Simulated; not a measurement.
# Mn2Ge (F-43m): reference runs

Aim: a first look at Mn2Ge with PBEsol, on the cell as given and on a disturbed one.

All numbers are computed with an electronic-structure code; they aren't measurements. Logs are shortened: lines on timing, memory, paths and dates and some standing lists are left out, and cuts for length are marked.

## (1) Starting point

The structure is cubic, space group F-43m (No. 216). Conventional cell: a = 5.462 Å, b = 5.462 Å, c = 5.462 Å, α = 90.00°, β = 90.00°, γ = 90.00°. Ge (site symmetry -43m) is surrounded by 4 Mn at 2.37 Å. Mn (site symmetry -43m) is surrounded by 4 Mn at 2.37 Å. Mn (site symmetry -43m) is surrounded by 4 Ge at 2.37 Å and 4 Mn at 2.37 Å.

The cell comes from a database or a generator and needn't be the stable form of this composition.

## (2) Single point, PBEsol, collinear spin, ferromagnetic start

input.yaml

```yaml
crystal:
  lattice:
    - [0.0, 2.730959, 2.730959]
    - [2.730959, 0.0, 2.730959]
    - [2.730959, 2.730959, 0.0]
  atoms:
    - { symbol: Ge, position: [0.75, 0.75, 0.75] }
    - { symbol: Mn, position: [0.25, 0.25, 0.25], spin: 4.0 }
    - { symbol: Mn, position: [0.0, 0.0, 0.0], spin: 4.0 }
hamiltonian:
  xc: pbesol
  pseudopotentials: { kind: paw }
magnetization:
  spin_polarized: true
kpoints:
  mp_grid: { grid: [8, 8, 8] }
scf:
  occupations: { method: fermi_dirac, width: 0.05 }
output:
  forces: true
  stress: true
  eigenvalues: true
  write_density: true
  write_potential: true
  elf: true
  volumetric_format: npy
```

Potentials or basis: built-in PAW.

The run is started by

```console
$ dft run input.yaml --threads 2 --pin off --max-ram 5632MiB --backend cpu --events-out ev --progress --plain --runs-dir out
```

The program printed:

```text
Warning: RAYON_NUM_THREADS=2 ignored (pool sized by the plan → 2); use --threads N
Engine: dft, aarch64-unknown-linux-gnu
Pseudopotentials: kind: paw
Pseudopotential: Ge, paw, valence charge 14, recommended cutoff 420 eV (normal), Ge.paw
Pseudopotential: Mn, paw, valence charge 15, recommended cutoff 420 eV (normal), Mn.paw
Functional definition: PBEsol
  exchange = pbesol_x
  correlation = pbesol_c
Crystal: 3 atoms, lattice volume = 40.736 Å³
Basis set: ecut = 420 eV, 821 PW (Γ), exchange–correlation on 54×54×54 points (8 copies of the dense FFT grid, shifted against one another)
Bands: 32, of which v1, the nominal top of the filled ones, is band 22 counted from 1 (21 counted from 0)
Symmetry: 24 space group operations
Space group: F-43m (ITA 216), of the structure as read, at distance tolerance 3.4e-5 Å
Magnetic group: BNS 216.74 (UNI 1576), of the structure as read, at distance tolerance 3.4e-5 Å
k-points: 29 of 512 (time reversal used)
Non-local potential: Ge, projectors of the file, l = 0: 2, l = 1: 2, l = 2: 3, l = 3: 1
Non-local potential: Mn, projectors of the file, l = 0: 3, l = 1: 2, l = 2: 3, l = 3: 1
PAW form: soft (Blöchl's): semilocal exchange-correlation on the pseudo side does not see the compensation charge
PAW frozen core: Ge, regenerated for the run's functional, and the local potential with it (the file was generated under x = pbe(κ = 0.804, μ = 0.2195149727645171), c = pbe(β = 0.06672455060314922))
PAW frozen core: Mn, regenerated for the run's functional, and the local potential with it (the file was generated under x = pbe(κ = 0.804, μ = 0.2195149727645171), c = pbe(β = 0.06672455060314922))
PAW one-centre angular grid: Ge, 590 points (default); XC on 64 Gauss nodes
PAW one-centre angular grid: Mn, 590 points (default); XC on 64 Gauss nodes
Initial density: superposition of atomic densities (chi_scale 0.1, normalization cell)
Starting moments: Σ|m| = 8 μB on 2 of 3 sites
Initial wavefunctions: pseudopotential atomic-orbital guess
Functional: x = pbesol(κ = 0.804, μ = 0.12345679012345678), c = pbesol(β = 0.046)
SCF iter   1: F=—  HF=-11994.627024 eV  |F-HF|=—  |Δ(HF+E_count)|=         —  Δρ=3.32e-1 (↑3.32e-1 ↓2.31e-1)  dr2=4.00e0  dr2_m=2.92e1  M=0.639 μB ∫|m|=0.818 μB  β_m=0.30  ethr=3.10e-3  ⟨swp⟩=4.9  Hψ=6383  notcnv=0  defer=13
Mixer restart at iter 1: flushing history
preconditioner: auto → Kerker (q_TF=auto, 2.764 Å⁻¹)  [metal: Δε(μ)=0.047 eV  Ē_g=15.853 eV  σ=0.050 eV  W_gap=0.22  n_scr=14 (ndim 8)  ℏωp=30.8 eV  f_vac=0.000  D(μ)=2.85/eV (n_scr^D=26)]
spin=Collinear: Kerker preconditioning applied to the charge; magnetization (m = ρ↑ − ρ↓) channel mixes plain (no charge-response kernel on spin).
SCF iter   2: F=—  HF=-11990.678821 eV  |F-HF|=—  |Δ(HF+E_count)|=    3.95e0  Δρ=2.02e-1 (↑2.02e-1 ↓1.86e-1)  dr2=6.00e-1  dr2_m=1.39e1  M=0.721 μB ∫|m|=0.862 μB  β_m=0.59  ethr=3.10e-3  ⟨swp⟩=2.8  Hψ=3277  notcnv=0  defer=156
[... 19 lines left out ...]
SCF converged after 18 iterations
Magnetization: 0.0001 μB (22.0001 up, 21.9999 down)
Absolute magnetization: 3.4961 μB (∫|ρ↑−ρ↓|, with the PAW one-centre terms)
Spin contamination: 1.0809 ħ² per cell (⟨S²⟩ above its minimum at these occupations)
Per-site moments (μB) at R_I (Å): [(0.027417788963550852, 0.9755954466611705), (-1.5985923826878385, 0.9755954466611705), (1.5139882662598991, 0.9755954466611705)]
Free energy (F): -11990.842810 eV
Harris-Foulkes:  -11990.842810 eV  (|F-HF|=5.05e-9)
Internal energy: -11990.836146 eV  (E = F + TS)
E sigma→0 (E₀):  -11990.839478 eV
Entropy (-TS):   -0.006665 eV (-2.222 meV/atom)
Fermi energy:    15.369074 eV
--- Per-component energies (eV) ---
  E_band       = -505.652086
  E_kinetic    = 730.901437
  E_local      = -5879.345372  (includes V_loc(G=0)·N_el)
  E_nonlocal   = 903.485521
  E_hartree    = 2503.254983
  E_xc         = -304.906851
  E_vxc        = -360.551424  (∫ρ·V_xc dr)
  E_paw        = -4518.258107  (= ΣΔE_a)
  E_vpaw       = -906.652435  (= ΣTr[D̂ρ^β])
  E_aug_tail   = 0.000355  (compensation charges beyond the density's cutoff)
  E_ewald      = -5427.225349
  E_core_change = 1.257237  (= ΣΔE_core)
  E_smearing   = -0.006665  (= −TS)
  E_closure    = -0.000000  (closes the sum)
  Σ components = -11990.842810   (vs F -11990.842810, Δ=0.00e0)
--- Forces (eV/Å), atoms counted from 1 ---
  atom   1  Ge     0.00000000    -0.00000000     0.00000000
  atom   2  Mn    -0.00000000    -0.00000000    -0.00000000
  atom   3  Mn    -0.00000000     0.00000000     0.00000000
  max |Σ_I F_I| component: 1.48e-16 eV/Å
--- Stress (GPa, compression-positive) ---
       -0.005112       0.000000       0.000000
       -0.000000      -0.005112      -0.000000
       -0.000000      -0.000000      -0.005112
  P = ⅓ Tr σ = -0.0051 GPa (-0.051 kbar)
--- Band table (eV; the first three rows and the last of 58) ---
  k-point 0 ↑: bands = ["-64.1403", "-62.5894", "-33.0636", "-33.0636", "-33.0636", "-31.4914", "-31.4914", "-31.4914", "-8.5451", "-8.5451", "-8.5451", "-8.5315", "-8.5315", "4.1452", "12.2650", "12.2650", "12.2650", "12.8839", "12.8839", "14.7744", "14.7744", "14.7744", "16.6028", "16.6028", "20.1382", "20.1382", "20.1382", "20.6765", "24.2262", "24.2262", "24.2262", "26.4096"]
  k-point 1 ↑: bands = ["-64.1398", "-62.5900", "-33.0648", "-33.0648", "-33.0639", "-31.4922", "-31.4902", "-31.4902", "-8.5455", "-8.5447", "-8.5447", "-8.5306", "-8.5306", "4.3612", "12.0823", "12.1380", "12.1380", "13.0646", "13.0646", "14.4214", "14.7401", "14.7401", "16.5880", "16.5880", "18.9798", "20.1329", "20.1329", "21.6291", "23.7720", "24.1002", "24.1002", "26.4356"]
  k-point 2 ↑: bands = ["-64.1384", "-62.5914", "-33.0678", "-33.0678", "-33.0647", "-31.4943", "-31.4874", "-31.4874", "-8.5465", "-8.5436", "-8.5436", "-8.5285", "-8.5285", "4.9693", "11.4196", "11.9713", "11.9713", "13.3046", "13.3046", "13.7872", "14.7535", "14.7535", "16.5368", "16.5368", "17.8968", "20.0948", "20.0948", "21.1327", "23.4046", "23.4046", "24.9500", "26.9291"]
  k-point 28 ↓: bands = ["-64.3810", "-62.4874", "-33.2898", "-33.2886", "-33.2610", "-31.4339", "-31.4053", "-31.4029", "-8.5351", "-8.5341", "-8.5312", "-8.5242", "-8.5219", "6.8476", "11.0688", "11.4758", "12.0711", "13.3545", "13.5774", "13.8912", "13.9108", "14.7493", "15.6003", "15.7260", "16.3957", "16.5959", "17.1999", "23.4666", "23.7438", "24.7673", "25.8090", "30.3800"]
```

rho_z.tsv:

```text
# z_ang	rho[e/angstrom^3]	rho_spin[e/angstrom^3]
# format = dft-planar-average/11
# lattice	0.000000000	2.730959000	2.730959000
# lattice	2.730959000	0.000000000	2.730959000
# lattice	2.730959000	2.730959000	0.000000000
# sites	3
# site	32	4.096438500	4.096438500	4.096438500
# site	25	1.365479500	1.365479500	1.365479500
# site	25	0.000000000	0.000000000	0.000000000
0.000000	1.591264e0	1.268235e-1
0.143043	1.541581e0	1.104357e-1
0.286086	1.411322e0	7.518107e-2
0.429129	1.306810e0	2.310921e-2
0.572172	1.305372e0	-3.622212e-2
0.715215	1.397554e0	-8.896875e-2
[... 19 lines left out ...]
3.576073	1.312508e0	1.101915e-1
3.719116	1.502587e0	1.260049e-1
```

v_z.tsv:

```text
# z_ang	v_es[eV]	v_tot_up[eV]	v_tot_dn[eV]
# format = dft-planar-average/11
# xc	pbesol
# density_cutoff_ev	1680
# datasets	Ge=:simpson_from_first_knot:soft:shift=-1170623	Mn=:simpson_from_first_knot:soft:shift=-858434
# lattice	0.000000000	2.730959000	2.730959000
# lattice	2.730959000	0.000000000	2.730959000
# lattice	2.730959000	2.730959000	0.000000000
# sites	3
# site	32	4.096438500	4.096438500	4.096438500
# site	25	1.365479500	1.365479500	1.365479500
# site	25	0.000000000	0.000000000	0.000000000
0.000000	3.432188e0	-1.012850e1	-1.008560e1
0.143043	3.360547e0	-1.022955e1	-1.021412e1
0.286086	3.193395e0	-1.035952e1	-1.033455e1
0.429129	3.187143e0	-1.026176e1	-1.020520e1
0.572172	3.569631e0	-9.699226e0	-9.612325e0
0.715215	4.364865e0	-8.640943e0	-8.549276e0
[... 19 lines left out ...]
3.576073	3.384278e0	-9.987997e0	-9.797967e0
3.719116	3.380524e0	-1.009699e1	-9.991179e0
```

Wall time 12 s (2 threads of Arm Neoverse V1, shared host); peak memory 0.39 GiB.

What came out:

| Item | Value |
| --- | --- |
| Free energy | -11990.8428 eV |
| Pressure | 0.0 GPa |
| Band gap on the k mesh | none (metal or under the smearing width) |
| Net moment | 0.00 μB per cell |
| Absolute moment | 3.50 μB per cell |
| Site moments | Ge +0.03; Mn -1.60, +1.51 μB |

Caveat: the PAW data sets come from PBE, with cores solved anew for the run's functional, which leaves a small shift of forces and pressure; the starting moments weren't kept.

## (3) Single point, PBEsol, collinear spin, ferromagnetic start (atoms moved at random, drawn with an rms of 0.05 Å)

input.yaml

```yaml
crystal:
  lattice:
    - [0.0, 2.730959, 2.730959]
    - [2.730959, 0.0, 2.730959]
    - [2.730959, 2.730959, 0.0]
  atoms:
    - { symbol: Ge, position: [0.758419, 0.754288, 0.747398] }
    - { symbol: Mn, position: [0.229056, 0.260007, 0.248013], spin: 4.0 }
    - { symbol: Mn, position: [-0.006189, -0.007147, -0.002289], spin: 4.0 }
hamiltonian:
  xc: pbesol
  pseudopotentials: { kind: paw }
magnetization:
  spin_polarized: true
kpoints:
  mp_grid: { grid: [8, 8, 8] }
scf:
  occupations: { method: fermi_dirac, width: 0.05 }
output:
  forces: true
  stress: true
  eigenvalues: true
```

Potentials or basis: built-in PAW.

The run is started by

```console
$ dft run input.yaml --threads 2 --pin off --max-ram 5632MiB --backend cpu --events-out ev --progress --plain --runs-dir out
```

The program printed:

```text
Warning: RAYON_NUM_THREADS=2 ignored (pool sized by the plan → 2); use --threads N
Engine: dft, aarch64-unknown-linux-gnu
Pseudopotentials: kind: paw
Pseudopotential: Ge, paw, valence charge 14, recommended cutoff 420 eV (normal), Ge.paw
Pseudopotential: Mn, paw, valence charge 15, recommended cutoff 420 eV (normal), Mn.paw
Functional definition: PBEsol
  exchange = pbesol_x
  correlation = pbesol_c
Crystal: 3 atoms, lattice volume = 40.736 Å³
Basis set: ecut = 420 eV, 821 PW (Γ), exchange–correlation on 54×54×54 points (8 copies of the dense FFT grid, shifted against one another)
Bands: 32, of which v1, the nominal top of the filled ones, is band 22 counted from 1 (21 counted from 0)
Symmetry: 1 space group operations
Space group: P1 (ITA 1), of the structure as read, at distance tolerance 3.4e-5 Å
Magnetic group: BNS 1.1 (UNI 1), of the structure as read, at distance tolerance 3.4e-5 Å
k-points: 260 of 512 (time reversal used)
Non-local potential: Ge, projectors of the file, l = 0: 2, l = 1: 2, l = 2: 3, l = 3: 1
Non-local potential: Mn, projectors of the file, l = 0: 3, l = 1: 2, l = 2: 3, l = 3: 1
[... 46 lines left out ...]
  E_kinetic    = 731.112200
  E_local      = -5886.402829  (includes V_loc(G=0)·N_el)
  E_nonlocal   = 903.492127
  E_hartree    = 2506.623094
  E_xc         = -304.959436
  E_vxc        = -360.618913  (∫ρ·V_xc dr)
  E_paw        = -4518.245414  (= ΣΔE_a)
  E_vpaw       = -906.642025  (= ΣTr[D̂ρ^β])
  E_aug_tail   = 0.000321  (compensation charges beyond the density's cutoff)
  E_ewald      = -5423.659474
  E_core_change = 1.257237  (= ΣΔE_core)
  E_smearing   = -0.007100  (= −TS)
  E_closure    = 0.000000  (closes the sum)
  Σ components = -11990.789275   (vs F -11990.789275, Δ=0.00e0)
--- Forces (eV/Å), atoms counted from 1 ---
  atom   1  Ge    -0.32752362    -0.56723434    -0.79542618
  atom   2  Mn    -0.21446291     0.29290373     0.08099510
  atom   3  Mn     0.54198816     0.27433015     0.71443200
  max |Σ_I F_I| component: 1.64e-6 eV/Å
--- Stress (GPa, compression-positive) ---
        0.339552       3.725013       2.295987
        3.725013       0.679906       1.692416
        2.295986       1.692416       0.333846
  P = ⅓ Tr σ = 0.4511 GPa (4.511 kbar)
--- Band table (eV; the first three rows and the last of 520) ---
  k-point 0 ↑: bands = ["-64.3756", "-62.4953", "-33.2717", "-33.2649", "-33.2576", "-31.4641", "-31.4327", "-31.3905", "-8.5454", "-8.5419", "-8.5398", "-8.5376", "-8.5372", "4.2146", "12.6722", "12.6776", "12.7811", "12.8893", "12.9686", "13.7367", "13.8593", "14.0690", "16.6284", "16.6404", "20.3685", "20.5675", "20.6861", "20.9431", "24.0954", "24.1638", "24.1806", "26.4542"]
  k-point 1 ↑: bands = ["-64.3751", "-62.4958", "-33.2727", "-33.2658", "-33.2579", "-31.4631", "-31.4335", "-31.3896", "-8.5455", "-8.5420", "-8.5398", "-8.5368", "-8.5359", "4.4326", "12.3060", "12.3850", "12.6367", "13.2277", "13.2960", "13.5241", "13.8363", "14.1163", "16.5832", "16.5913", "19.3414", "20.4793", "20.5895", "21.5248", "23.7186", "24.0770", "24.1314", "26.2018"]
  k-point 2 ↑: bands = ["-64.3739", "-62.4969", "-33.2751", "-33.2683", "-33.2587", "-31.4610", "-31.4353", "-31.3875", "-8.5457", "-8.5417", "-8.5395", "-8.5350", "-8.5331", "5.0485", "11.6528", "12.0560", "12.1061", "13.2394", "13.4021", "13.4261", "14.3120", "14.4971", "16.4499", "16.4725", "18.0741", "20.1289", "20.2297", "21.1123", "23.3843", "23.6143", "24.7965", "26.8027"]
  k-point 259 ↓: bands = ["-64.1250", "-62.6087", "-33.0707", "-33.0654", "-33.0465", "-31.5193", "-31.5018", "-31.4862", "-8.5624", "-8.5499", "-8.5481", "-8.5355", "-8.5346", "6.3295", "9.6570", "11.9298", "11.9631", "13.2952", "13.3421", "13.4637", "15.0266", "15.1466", "16.3181", "16.3705", "16.5204", "19.7172", "19.9089", "20.5878", "22.3119", "22.5624", "26.2793", "29.5916"]
```

Run time: 82 s. Hardware: 2 threads of Arm Neoverse V1, shared host; peak memory 0.83 GiB.

What came out:

| Property | Result |
| --- | --- |
| Free energy | -11990.7893 eV |
| Pressure | 0.5 GPa |
| Largest force | 1.030 eV/Å |
| Band gap on the k mesh | none (metal or under the smearing width) |
| Net moment | 0.00 μB per cell |
| Absolute moment | 3.45 μB per cell |
| Site moments | Ge -0.02; Mn +1.56, -1.46 μB |

Forces in eV/Å, atoms in the order of the input:
```
Ge  -0.328 -0.567 -0.795
Mn  -0.214  0.293  0.081
Mn   0.542  0.274  0.714
```

Stress tensor (GPa, compression positive):
```
0.34 3.73 2.30
3.73 0.68 1.69
2.30 1.69 0.33
```

Levels at points of the mesh, in eV from the Fermi level:
Spin up:
```tsv
k point	band 20	band 21	band 22	band 23	band 24	band 25
(0.00, 0.00, 0.00)	-1.62	-1.50	-1.29	1.27	1.28	5.01
(0.00, 0.00, -0.50)	-1.83	0.02	0.15	0.60	0.80	0.99
(0.00, -0.50, 0.00)	-1.93	0.03	0.13	0.72	0.89	1.13
(0.00, -0.50, -0.50)	-1.56	-1.12	-1.09	-0.15	0.32	1.03
(-0.50, 0.00, 0.00)	-1.70	0.04	0.09	0.55	0.70	0.96
(-0.50, 0.00, -0.50)	-1.52	-1.15	-1.12	-0.15	0.31	1.05
(-0.50, -0.50, 0.00)	-1.52	-1.15	-1.11	-0.15	0.31	1.05
(-0.50, -0.50, -0.50)	-1.83	0.04	0.17	0.65	0.73	0.83
```
Spin down:
```
              k point  band 20  band 21  band 22  band 23  band 24  band 25
   (0.00, 0.00, 0.00)    -0.68    -0.62    -0.49     1.22     1.23     4.67
  (0.00, 0.00, -0.50)    -1.85    -0.34    -0.15     0.97     1.03     1.24
  (0.00, -0.50, 0.00)    -1.93    -0.26    -0.16     1.06     1.11     1.36
 (0.00, -0.50, -0.50)    -1.36    -1.01    -0.92     0.17     1.01     1.22
  (-0.50, 0.00, 0.00)    -1.72    -0.34    -0.15     0.93     0.95     1.19
 (-0.50, 0.00, -0.50)    -1.35    -0.99    -0.95     0.16     1.01     1.24
 (-0.50, -0.50, 0.00)    -1.35    -1.02    -0.93     0.16     1.02     1.23
(-0.50, -0.50, -0.50)    -1.90    -0.33    -0.21     0.96     1.01     1.16
```

Caveat: the PAW data sets come from PBE, with cores solved anew for the run's functional, which leaves a small shift of forces and pressure; the starting moments weren't kept.
